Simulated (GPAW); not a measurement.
## NaSe in GPAW: convergence with plane-wave cutoff (eV)

Input of the first run (plane-wave cutoff (eV) 300); the others differ in this setting and in those tied to it:

File run.py:

```python
from ase import Atoms
from ase.dft.bandgap import bandgap
from ase.io import write
from ase.units import GPa
from gpaw import GPAW, PW

atoms = Atoms(['Se', 'Na'],
              cell=[[0.0, 2.993261, 2.993261],
                    [2.993261, 0.0, 2.993261],
                    [2.993261, 2.993261, 0.0]],
              scaled_positions=[[0.5, 0.5, 0.5],
                                [0.0, 0.0, 0.0]],
              pbc=True)

calc = GPAW(mode=PW(300),
            xc='PBE',
            kpts={'size': (8, 8, 8), 'gamma': True},
            occupations={'name': 'fermi-dirac', 'width': 0.05},
            nbands=15,
            convergence={'density': 1e-05, 'energy': 1e-05},
            maxiter=100,
            txt='gpaw.txt')
atoms.calc = calc
energy = atoms.get_potential_energy()
forces = atoms.get_forces()
stress = atoms.get_stress()
calc.write('gs.gpw')
write('result.traj', atoms)
print(f'Energy: {energy:.6f} eV')
print('Forces (eV/A):')
print(forces.round(4))
print('Stress (GPa):', (stress / GPa).round(3))
print('Fermi level:', round(calc.get_fermi_level(), 4), 'eV')
print(f'Gap: {bandgap(calc)[0]:.4f} eV, direct: {bandgap(calc, direct=True)[0]:.4f} eV')
```

Potentials or basis: GPAW PAW data sets (gpaw-data 1.2.1), pw.

The run is started by

```sh
$ OMP_NUM_THREADS=1 python run.py
```

The cell comes from a database or a generator and needn't be the stable form of this composition.

Hardware: 1 thread of Arm Neoverse V1, with other jobs on the host.

**Question.** The values tried are 300, 350, 400, 500, 600, 700, 800, 1000, 1200, loosest first. From which on does the pressure stay within 0.1 GPa of the tightest run that finished?

**Answer.** From 400 on.

| plane-wave cutoff (eV) | energy less the tightest run, at zero smearing (meV/atom) | pressure (GPa) | SCF cycles | CPU time (s) | peak memory (GiB) |
| --- | --- | --- | --- | --- | --- |
| 300 | 20.39 | -0.94 | 8 | 7.1 | 0.13 |
| 350 | 9.76 | -0.68 | 8 | 6.5 | 0.13 |
| 400 | 5.73 | -0.61 | 8 | 6.8 | 0.14 |
| 500 | 1.65 | -0.57 | 8 | 12 | 0.15 |
| 600 | 0.51 | -0.53 | 8 | 13 | 0.16 |
| 700 | 0.37 | -0.52 | 8 | 18 | 0.17 |
| 800 | 0.25 | -0.53 | 8 | 20 | 0.18 |
| 1000 | 0.05 | -0.52 | 8 | 21 | 0.21 |
| 1200 | 0.00 | -0.52 | 8 | 38 | 0.25 |

Against the tightest run, the energy stays within 1 meV/atom from 600 on. The tightest run that finished is the yardstick and may itself not be fully converged.
